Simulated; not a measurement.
# SiGe: a test of stability by relaxation

This session takes SiGe and sets out to disturb the structure and relax it again.

Computed with an electronic-structure code (DFT PBEsol, scalar-relativistic, plane waves, PAW, unless a step's input says otherwise).

2 further runs of the same task are left out: 2 set aside as unsound or not needed.

## 1. Starting point

The structure is hexagonal, space group P6_3mc (No. 186). The conventional cell has a = 3.901 Å, b = 3.901 Å, c = 6.443 Å, α = 90.00°, β = 90.00°, γ = 120.00°. Si (site symmetry 3m) has 4 Ge at 2.39 to 2.41 Å as nearest neighbours. Ge (site symmetry 3m) is surrounded by 4 Si at 2.39 to 2.41 Å.

As a file:

```xyz
8
Lattice="3.9006 0.0000 0.0000 -1.9503 3.3780 0.0000 0.0000 0.0000 12.8868" Properties=species:S:1:pos:R:3 pbc="T T T"
Si    1.9503    1.1260    5.6350
Si    1.9503    1.1260   12.0784
Si    0.0000    2.2520    2.4133
Si    0.0000    2.2520    8.8567
Ge    1.9503    1.1260    3.2246
Ge    1.9503    1.1260    9.6680
Ge    0.0000    2.2520    0.0029
Ge    0.0000    2.2520    6.4463
```

It goes back to an entry of the Materials Project, which need not be the stable form.

It is built from the cell relaxed beforehand with the same method (21.22 Å³/atom).

## 2. The undisturbed cell

The input, input.yaml:

```yaml
crystal:
  lattice:
    - [3.9005969052, 0.0, 0.0]
    - [-1.9502984526, 3.3780160099, 0.0]
    - [0.0, 0.0, 12.8867855493]
  atoms:
    - { symbol: Si, position: [0.6666666667, 0.3333333333, 0.4372731713] }
    - { symbol: Si, position: [0.6666666667, 0.3333333333, 0.9372731713] }
    - { symbol: Si, position: [0.3333333333, 0.6666666667, 0.1872731713] }
    - { symbol: Si, position: [0.3333333333, 0.6666666667, 0.6872731713] }
    - { symbol: Ge, position: [0.6666666667, 0.3333333333, 0.2502263287] }
    - { symbol: Ge, position: [0.6666666667, 0.3333333333, 0.7502263287] }
    - { symbol: Ge, position: [0.3333333333, 0.6666666667, 0.0002263287] }
    - { symbol: Ge, position: [0.3333333333, 0.6666666667, 0.5002263287] }
basis:
  ecutwfc: 420
kpoints:
  mp_grid: { grid: [6, 6, 2] }
hamiltonian:
  xc: pbesol
scf:
  occupations: { method: gaussian, width: 0.03 }
output:
  forces: true
  stress: true
  eigenvalues: true
```

Started as:

```
> dft run input.yaml --threads 1 --pin off --max-ram 2560MiB --backend cpu --events-out ev --progress --plain --runs-dir out
```

Log (excerpt; [...] marks lines left out):

```text
Warning: RAYON_NUM_THREADS=1 ignored (pool sized by the plan → 1); use --threads N
[...]
Pseudopotentials: kind: paw
Pseudopotential: Si, paw, valence charge 4, recommended cutoff 420 eV (normal), Si.paw
Pseudopotential: Ge, paw, valence charge 14, recommended cutoff 420 eV (normal), Ge.paw
Functional definition: PBEsol
[...]
Crystal: 8 atoms, lattice volume = 169.800 Å³
Basis set: ecut = 420 eV, 3379 PW (Γ), exchange–correlation on 54×54×180 points (8 copies of the dense FFT grid, shifted against one another)
Bands: 44, of which v1, the nominal top of the filled ones, is band 36 counted from 1 (35 counted from 0)
Symmetry: 24 space group operations
Space group: P63mc (ITA 186), of the structure as read, at distance tolerance 5.5e-5 Å
k-points: 14 of 72
[...]
SCF iter   1: F=—  HF=-19499.672645 eV  |F-HF|=—  |Δ(HF+E_count)|=         —  Δρ=2.44e-3  dr2=1.18e-2  ethr=1.77e-3  ⟨swp⟩=6.6  Hψ=2467  notcnv=0
[...]
SCF iter   7: F=-19499.666343 eV  HF=-19499.666343 eV  |F-HF|=5.79e-8  |Δ(HF+E_count)|=   1.25e-7  Δρ=8.23e-6  dr2=6.33e-8  ethr=1.39e-10  ⟨swp⟩=5.4  Hψ=2582  notcnv=0
[...]
SCF converged after 7 iterations
Free energy (F): -19499.666343 eV
[...]
E sigma→0 (E₀):  -19499.666343 eV
Fermi energy:    7.825711 eV
[...]
--- Forces (eV/Å), atoms counted from 1 ---
  atom   1  Si    -0.00000000     0.00000000     0.00532020
  atom   2  Si     0.00000000     0.00000000     0.00532020
  atom   3  Si    -0.00000000    -0.00000000     0.00532020
  atom   4  Si    -0.00000000    -0.00000000     0.00532020
  atom   5  Ge     0.00000000     0.00000000    -0.00532220
  atom   6  Ge     0.00000000     0.00000000    -0.00532220
  atom   7  Ge    -0.00000000    -0.00000000    -0.00532220
  atom   8  Ge     0.00000000    -0.00000000    -0.00532220
[...]
--- Stress (GPa, compression-positive) ---
        0.108796       0.000000       0.000000
        0.000000       0.108796      -0.000000
        0.000000      -0.000000      -0.178008
  P = ⅓ Tr σ = 0.0132 GPa (0.132 kbar)
--- Band table (eV; the first three rows and the last of 14) ---
[...]
```

It took 4.4 s on 1 thread of Intel Xeon 6975P-C (Granite Rapids), shared host; peak memory 0.43 GiB.

The cell is repeated 2 times, 8 atoms in all. Reference values: F = -19499.6663 eV; pressure 0.01 GPa; largest force 0.005 eV/Å; gap on the mesh 0.34 eV.

## 3. The disturbance

A zone-boundary wave of random shape, sigma 0.25 Å. Displacements in the unstrained cell, with the mean shift removed:

```
atom  ux (Å)  uy (Å)  uz (Å)
 Si1   0.340  -0.278   0.529
 Si2  -0.340   0.278  -0.529
 Si3  -0.363   0.219  -0.011
 Si4   0.363  -0.219   0.011
 Ge5   0.302  -0.101   0.274
 Ge6  -0.302   0.101  -0.274
 Ge7  -0.326  -0.137  -0.255
 Ge8   0.326   0.137   0.255
```

## 4. The disturbed cell, one point

The input, input.yaml:

```yaml
crystal:
  lattice:
    - [3.9005969052, 0.0, 0.0]
    - [-1.9502984526, 3.3780160099, 0.0]
    - [0.0, 0.0, 12.8867855493]
  atoms:
    - { symbol: Si, position: [0.7127662808, 0.2510792338, 0.4783460995] }
    - { symbol: Si, position: [0.6205670525, 0.4155874328, 0.8962002431] }
    - { symbol: Si, position: [0.2727430005, 0.7314820997, 0.1864476925] }
    - { symbol: Si, position: [0.3939236662, 0.6018512337, 0.6880986501] }
    - { symbol: Ge, position: [0.7292311743, 0.3035375303, 0.2715042266] }
    - { symbol: Ge, position: [0.604102159, 0.3631291364, 0.7289484308] }
    - { symbol: Ge, position: [0.2293635229, 0.6259840958, -0.0195501794] }
    - { symbol: Ge, position: [0.4373031438, 0.7073492375, 0.5200028368] }
basis:
  ecutwfc: 420
kpoints:
  mp_grid: { grid: [6, 6, 2] }
hamiltonian:
  xc: pbesol
scf:
  occupations: { method: gaussian, width: 0.03 }
output:
  forces: true
  stress: true
  eigenvalues: true
```

Started as:

```
> dft run input.yaml --threads 1 --pin off --max-ram 2560MiB --backend cpu --events-out ev --progress --plain --runs-dir out
```

Log (excerpt; [...] marks lines left out):

```text
Warning: RAYON_NUM_THREADS=1 ignored (pool sized by the plan → 1); use --threads N
[...]
[... 4 set-up lines as earlier in the session ...]
[...]
Crystal: 8 atoms, lattice volume = 169.800 Å³
Basis set: ecut = 420 eV, 3379 PW (Γ), exchange–correlation on 54×54×180 points (8 copies of the dense FFT grid, shifted against one another)
Bands: 44, of which v1, the nominal top of the filled ones, is band 36 counted from 1 (35 counted from 0)
Symmetry: 1 space group operations
Space group: P1 (ITA 1), of the structure as read, at distance tolerance 5.5e-5 Å
k-points: 40 of 72 (time reversal used)
[...]
SCF converged after 8 iterations
Free energy (F): -19486.785494 eV
[...]
E sigma→0 (E₀):  -19486.785212 eV
Entropy (-TS):   -0.000564 eV (-0.071 meV/atom)
Fermi energy:    7.351922 eV
[...]
--- Forces (eV/Å), atoms counted from 1 ---
  atom   1  Si    -0.03527113    10.13121235    -4.05917628
  atom   2  Si     0.28996448    -1.22905207     3.32120561
  atom   3  Si     1.67111286    -0.12992288    -1.66624295
  atom   4  Si   -26.02080016    16.10998604    -8.44792003
  atom   5  Ge    -1.59425718    -0.27107272     1.39342786
  atom   6  Ge    26.14436309   -16.42219861     8.47456712
  atom   7  Ge    -0.16802024     1.52277716     0.77712419
  atom   8  Ge    -0.28715832    -9.71170796     0.20699629
[...]
--- Stress (GPa, compression-positive) ---
       28.855730     -17.212141      12.035554
      -17.212141      24.277553     -13.300432
       12.035553     -13.300432      12.074818
  P = ⅓ Tr σ = 21.7360 GPa (217.360 kbar)
--- Band table (eV; the first three rows and the last of 40) ---
[...]
```

It took 11 s on 1 thread of Intel Xeon 6975P-C (Granite Rapids), shared host; peak memory 0.53 GiB.

(Continued in part 2 of 2.)
